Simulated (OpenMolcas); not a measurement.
# A workflow on C2H5AlBN (SMILES B[C]1=C[NH][AlH]1), part 3 of 3

OpenMolcas 26.06. The steps go on from the part before.

## Step 6: An energy scan at MC-PDFT[tPBE](2,2)/ANO-RCC-VDZP (DKH2, RICD fitting) (run 5)

The input, step5.input:

```
>>> COPY $CurrDir/step2.RasOrb $Project.RasOrb
>>> ForEach K in (1, 2, 3, 4, 5, 6, 7, 8, 9)

&GATEWAY
  Coord=$CurrDir/point$K.xyz
  Basis=ANO-RCC-VDZP
  Group=NoSym
  RICD

&SEWARD

&RASSCF
  FileOrb=$Project.RasOrb
  Spin=1
  Nactel=2 0 0
  Inactive=20
  Ras2=2
  OrbListing=Nothing
  OrbAppear=Compact

&MCPDFT
  KSDFT=T:PBE
>>> EndDo
```

Launch:

```bash
export MOLCAS_MEM=1860
pymolcas step5.input > step5.log
```

The log of the run:

```text
--- Start Module: gateway ---

                                              &GATEWAY

                       available to each process: 1.9 GB of memory, 1 thread

++    Symmetry information:
      ---------------------

                    Character Table for C1

                             E
                    a        1  x, y, xy, Rz, z, xz, Ry, yz, Rx, I
--

++    Basis set information:
      ----------------------

      Basis set label: B.ANO-RCC...3S2P1D.

      Electronic valence basis set:
      ------------------
      Associated Effective Charge   5.000000 au
      Associated Actual Charge      5.000000 au
      Nuclear Model: Point charge

      Shell  nPrim  nBasis  Cartesian Spherical Contaminant
         s      14       3        X
         p       9       2        X
         d       5       1                 X

      Basis set label: C.ANO-RCC...3S2P1D.

      Electronic valence basis set:
      ------------------
      Associated Effective Charge   6.000000 au
      Associated Actual Charge      6.000000 au
      Nuclear Model: Point charge

      Shell  nPrim  nBasis  Cartesian Spherical Contaminant
         s      14       3        X
         p       9       2        X
         d       4       1                 X

      Basis set label: N.ANO-RCC...3S2P1D.

      Electronic valence basis set:
      ------------------
      Associated Effective Charge   7.000000 au
      Associated Actual Charge      7.000000 au
      Nuclear Model: Point charge

      Shell  nPrim  nBasis  Cartesian Spherical Contaminant
         s      14       3        X
         p       9       2        X
         d       4       1                 X

      Basis set label: AL.ANO-RCC...4S3P1D.

      Electronic valence basis set:
      ------------------
      Associated Effective Charge  13.000000 au
      Associated Actual Charge     13.000000 au
      Nuclear Model: Point charge

      Shell  nPrim  nBasis  Cartesian Spherical Contaminant
         s      17       4        X
         p      12       3        X
         d       5       1                 X

      Basis set label: H.ANO-RCC...2S1P.

      Electronic valence basis set:
      ------------------
      Associated Effective Charge   1.000000 au
      Associated Actual Charge      1.000000 au
      Nuclear Model: Point charge

      Shell  nPrim  nBasis  Cartesian Spherical Contaminant
         s       8       2        X
         p       4       1        X
--

++    Molecular structure info:
      -------------------------

                    ************************************************
                    **** Cartesian Coordinates / bohr, angstrom ****
                    ************************************************

     Center  Label                x              y              z                     x              y              z
        1      B1              -2.579884       1.021864      -2.632411             -1.365216       0.540747      -1.393012
        2      C2              -0.483800       0.390884      -0.856258             -0.256016       0.206847      -0.453112
        3      C3              -0.807321      -0.958569       1.375698             -0.427216      -0.507253       0.727988
[... 6 lines of this table left out ...]
       10      H10              5.869837       1.132980      -0.068998              3.106184       0.599547      -0.036512

                    ***************************************
                    *    InterNuclear Distances / bohr    *
                    ***************************************

               1 B1            2 C2            3 C3            4 N4            5 AL5           6 H6
    1 B1       0.000000
    2 C2       2.818941        0.000000
    3 C3       4.809265        2.628177        0.000000
    4 N4       7.055080        4.385767        2.570496        0.000000
[... 5 lines of this table left out ...]
   10 H10      8.830698        6.445090        7.144660        5.875411        2.986904       10.599905

               7 H7            8 H8            9 H9           10 H10
    7 H7       0.000000
    8 H8       7.669179        0.000000
    9 H9      10.594264        4.580291        0.000000
   10 H10      9.329942        9.193853        7.248452        0.000000

                    *******************************************
                    *    InterNuclear Distances / angstrom    *
                    *******************************************

               1 B1            2 C2            3 C3            4 N4            5 AL5           6 H6
    1 B1       0.000000
    2 C2       1.491719        0.000000
    3 C3       2.544954        1.390772        0.000000
    4 N4       3.733388        2.320848        1.360248        0.000000
[... 5 lines of this table left out ...]
   10 H10      4.673004        3.410595        3.780791        3.109134        1.580602        5.609228

               7 H7            8 H8            9 H9           10 H10
    7 H7       0.000000
    8 H8       4.058355        0.000000
    9 H9       5.606243        2.423786        0.000000
   10 H10      4.937193        4.865178        3.835715        0.000000

[... 167 lines left out ...]
      Convergence after 12 iterations
[... 12 lines left out ...]
      conf/sym  11     Coeff  Weight
[... 14 lines left out ...]
      RASSCF energy for state  1                   -400.22444029
[... 42 lines left out ...]
      Dipole Moment (debye):
[... 109 lines left out ...]
      Wave function energy weight                0.00
[... 294 lines left out ...]
      Nuclear repulsion energy =  179.73442475
[... 89 lines left out ...]
      printout of CI-coefficients larger than  0.05 for root  1
[... 9 lines left out ...]
      *                                                    Final results                                                     *
[... 19 lines left out ...]
::    RASSCF root number  1 Total energy:   -400.23426766
[... 83 lines left out ...]
      Spin density orbitals for root   1 are written to the SPDORB.1 file
[... 117 lines left out ...]
      Total MCPDFT energy for state   1                                  -401.38724315
[... 311 lines left out ...]
      Convergence after 10 iterations
[... 12 lines left out ...]
      conf/sym  11     Coeff  Weight
[... 14 lines left out ...]
      RASSCF energy for state  1                   -400.23137245
[... 42 lines left out ...]
      Dipole Moment (debye):
[... 109 lines left out ...]
      Wave function energy weight                0.00
[... 294 lines left out ...]
      Nuclear repulsion energy =  178.94499642
[... 89 lines left out ...]
      printout of CI-coefficients larger than  0.05 for root  1
[... 9 lines left out ...]
      *                                                    Final results                                                     *
[... 19 lines left out ...]
::    RASSCF root number  1 Total energy:   -400.21556330
[... 83 lines left out ...]
      Spin density orbitals for root   1 are written to the SPDORB.1 file
[... 117 lines left out ...]
      Total MCPDFT energy for state   1                                  -401.36634854
[... 308 lines left out ...]
      Convergence after 11 iterations
[... 12 lines left out ...]
      conf/sym  11     Coeff  Weight
[... 14 lines left out ...]
      RASSCF energy for state  1                   -400.18757061
[... 42 lines left out ...]
      Dipole Moment (debye):
[... 111 lines left out ...]
      Wave function energy weight                0.00
[... 291 lines left out ...]
      Nuclear repulsion energy =  177.92080901
[... 89 lines left out ...]
      printout of CI-coefficients larger than  0.05 for root  1
[... 9 lines left out ...]
      *                                                    Final results                                                     *
[... 19 lines left out ...]
::    RASSCF root number  1 Total energy:   -400.15441934
[... 85 lines left out ...]
      Spin density orbitals for root   1 are written to the SPDORB.1 file
[... 117 lines left out ...]
      Total MCPDFT energy for state   1                                  -401.30150506
[... 308 lines left out ...]
      Convergence after 12 iterations
[... 12 lines left out ...]
      conf/sym  11     Coeff  Weight
[... 14 lines left out ...]
      RASSCF energy for state  1                   -400.12341297
[... 42 lines left out ...]
      Dipole Moment (debye):
[... 111 lines left out ...]
      Wave function energy weight                0.00
[... 291 lines left out ...]
      Nuclear repulsion energy =  176.83908699
[... 89 lines left out ...]
      printout of CI-coefficients larger than  0.05 for root  1
[... 9 lines left out ...]
      *                                                    Final results                                                     *
[... 19 lines left out ...]
::    RASSCF root number  1 Total energy:   -400.09789284
[... 85 lines left out ...]
      Spin density orbitals for root   1 are written to the SPDORB.1 file
[... 117 lines left out ...]
      Total MCPDFT energy for state   1                                  -401.23814632
[... 308 lines left out ...]
      Convergence after 13 iterations
[... 12 lines left out ...]
      conf/sym  11     Coeff  Weight
[... 14 lines left out ...]
      RASSCF energy for state  1                   -400.08373172
[... 42 lines left out ...]
      Dipole Moment (debye):
[... 20 lines left out ...]
      LoProp Charges per center

                   B1       C2       C3       N4       AL5      H6       H7       H8       H9       H10
      Nuclear      5.0000   6.0000   6.0000   7.0000  13.0000   1.0000   1.0000   1.0000   1.0000   1.0000
      Electronic  -5.0592  -6.5230  -5.8012  -7.6077 -12.1793  -1.0240  -1.0187  -0.8822  -0.7658  -1.1388

      Total       -0.0592  -0.5230   0.1988  -0.6077   0.8207  -0.0240  -0.0187   0.1178   0.2342  -0.1388
--

      Natural Bond Order analysis for root number:  1

++    Natural Bond Order analysis
      ---------------------------
      Based on LoProp computed density
      -------------------------------------------------------------------------------------
      Atom A       Atom B       Bond Order
      -------------------------------------------------------------------------------------
      NBO located      0.996 non-bonded electrons on atom B1
      NBO located      0.999 non-bonded electrons on atom C2
      NBO located      0.997 non-bonded electrons on atom C3
      NBO located      0.998 non-bonded electrons on atom N4
      NBO located      1.013 non-bonded electrons on atom AL5
      NBO located      1.000 non-bonded electrons on atom AL5
      NBO located      0.999 non-bonded electrons on atom AL5
      NBO located      0.999 non-bonded electrons on atom AL5
      NBO located      0.999 non-bonded electrons on atom AL5
      The remaining   15.205 electrons are to be considered as diffuse
--

--

      Average orbitals are written to the RASORB file
      Natural orbitals for root   1 are written to the RASORB.1 file
      Spin density orbitals for root   1 are written to the SPDORB.1 file

--- Stop Module: rasscf /rc=_RC_ALL_IS_WELL_ ---
--- Module rasscf spent 2 seconds ---

--- Start Module: mcpdft ---

                                              &MCPDFT

                       available to each process: 1.9 GB of memory, 1 thread

 ###############################################################################
 ###    WARNING: Deprecation warning: KSDF should be replaced                ###
 ###    with FUNC keyword                                                    ###
 ###############################################################################

++    Wave function specifications:
      -----------------------------

      Number of closed shell electrons          40
      Number of electrons in active shells       2
      Max number of holes in RAS1 space          0
      Max nr of electrons in RAS3 space          0
      Number of inactive orbitals               20
      Number of active orbitals                  2
      Number of secondary orbitals              77
      Spin quantum number                      0.0
      State symmetry                             1
      Number of CSFs                             3
      Number of RASSCF root(s) available         1
--

++    Orbital specifications:
      -----------------------

      Symmetry species                           1
                                                 a
      Frozen orbitals                            0
      Inactive orbitals                         20
      Active orbitals                            2
      RAS1 orbitals                              0
      RAS2 orbitals                              2
      RAS3 orbitals                              0
      Secondary orbitals                        77
      Deleted orbitals                           0
      Number of basis functions                 99
--

++    MCPDFT specifications:
      ----------------------

      Cholesky decomposition                     On
      Type of calculation                        MC-PDFT
      On-Top Functional                          T:PBE
      Exchange scaling factor                    1.00
      Correlation scaling factor                 1.00
      Wave function energy weight                0.00
--

      Numerical integration parameters
      --------------------------------
      Radial quadrature type:                         MHL
      Size of radial grid:                            75
      Lebedev angular grid:                           29
      Angular grid pruned with the crowding factor:  3.00E+00
                                 and fading factor:  6.00E+00
      Screening threshold for integral computation:   1.00E-11
      Radial quadrature accuracy:                     1.00E-25
      Maximum batch size:                             128
      AO values are stored on disk

++    DFT functional specifications:
      ------------------------------
      Using Libxc version: 6.2.2
      Please cite the following reference:
      S. Lehtola, C. Steigemann, M. J.T. Oliveira, and M. A.L. Marques.,  SoftwareX 7, 1–5 (2018) doi:10.1016/j.softx.2017.11.002

      * Perdew, Burke & Ernzerhof
        - J. P. Perdew, K. Burke, and M. Ernzerhof.,  Phys. Rev. Lett. 77, 3865 (1996) doi:10.1103/PhysRevLett.77.3865
        - J. P. Perdew, K. Burke, and M. Ernzerhof.,  Phys. Rev. Lett. 78, 1396 (1997) doi:10.1103/PhysRevLett.78.1396
      * Perdew, Burke & Ernzerhof
        - J. P. Perdew, K. Burke, and M. Ernzerhof.,  Phys. Rev. Lett. 77, 3865 (1996) doi:10.1103/PhysRevLett.77.3865
        - J. P. Perdew, K. Burke, and M. Ernzerhof.,  Phys. Rev. Lett. 78, 1396 (1997) doi:10.1103/PhysRevLett.78.1396
--
   File JOBOLD not found -- use JOBIPH.
      The MO-coefficients are taken from the file:
      JOBIPH
 Reference MC-SCF energies taken from JOBIPH

++    MC-PDFT RESULTS, STATE 0001
      ---------------------------

      MCSCF reference energy                                             -400.08373172

      Integrated total density:                                                 42.000
      Integrated alpha density before functional transformation:                21.000
      Integrated  beta density before functional transformation:                21.000
      Integrated alpha density  after functional transformation:                21.932
      Integrated  beta density  after functional transformation:                20.068
      Integrated alpha tau     before functional transformation:                 0.000
      Integrated  beta tau     before functional transformation:                 0.000
      Integrated alpha tau      after functional transformation:                 0.000
      Integrated  beta tau      after functional transformation:                 0.000
      NOTE:
      Densities after transformation are intermediate quantities
      and should not be interpreted as real spin densities

      Exchange energy scaling factor                                          1.000000
      Correlation energy scaling factor                                       1.000000

      Integrated alpha exchange energy                                      -20.644911
      Integrated beta  exchange energy                                      -20.017807
      Integrated  correlation   energy                                       -1.365714

      Nuclear Repulsion energy                                            176.18062447
      CASSCF contribution energy                                         -359.19076619
      On-top energy                                                       -42.02843182

      Total MCPDFT energy for state   1                                  -401.21919801
--

::    MCPDFT root number  1 Total energy:   -401.21919801

--- Stop Module: mcpdft /rc=_RC_ALL_IS_WELL_ ---
--- Module mcpdft spent 1 second ---

>>> END FOREACH

.##################.
.# Happy landing! #.
.##################.

    Timing: Wall=59.46 User=55.53 System=3.80
```

Run time: 60 s. Hardware: 1 thread of Intel Xeon 6975P-C (Granite Rapids), shared host; peak memory 0.081 GiB.

The scan, from its lowest point:

```
H6–B1 (Å)  energy (kJ/mol)
    1.086             22.7
    1.207              0.0
    1.327             10.1
    1.508             54.9
    1.750            132.6
    2.051            225.1
    2.413            313.3
    2.896            391.5
    3.620            441.2
```

## Step 7: Results

What follows sums up all 3 parts.

| quantity | value |
| --- | --- |
| run 1, HF/ANO-RCC-MB: total energy | -399.94241 Eh |
| run 1, HF/ANO-RCC-MB: dipole moment | 4.41 D |
| run 1, HF/ANO-RCC-MB: HOMO energy | -9.09 eV |
| run 1, HF/ANO-RCC-MB: LUMO energy | 1.07 eV |
| run 1, HF/ANO-RCC-MB: HOMO–LUMO gap | 10.15 eV |
| run 2, CASSCF(2,2)/ANO-RCC-VDZP: total energy | -400.23426 Eh |
| run 2, CASSCF(2,2)/ANO-RCC-VDZP: dipole moment (CASSCF density) | 3.54 D |
| run 3, CASPT2(2,2)/ANO-RCC-VDZP: lowest energy of the scan | -400.80708 Eh |
| run 4, SC-NEVPT2(2,2)/ANO-RCC-VDZP: lowest energy of the scan | -400.80336 Eh |
| run 5, MC-PDFT[tPBE](2,2)/ANO-RCC-VDZP: lowest energy of the scan | -401.38724 Eh |
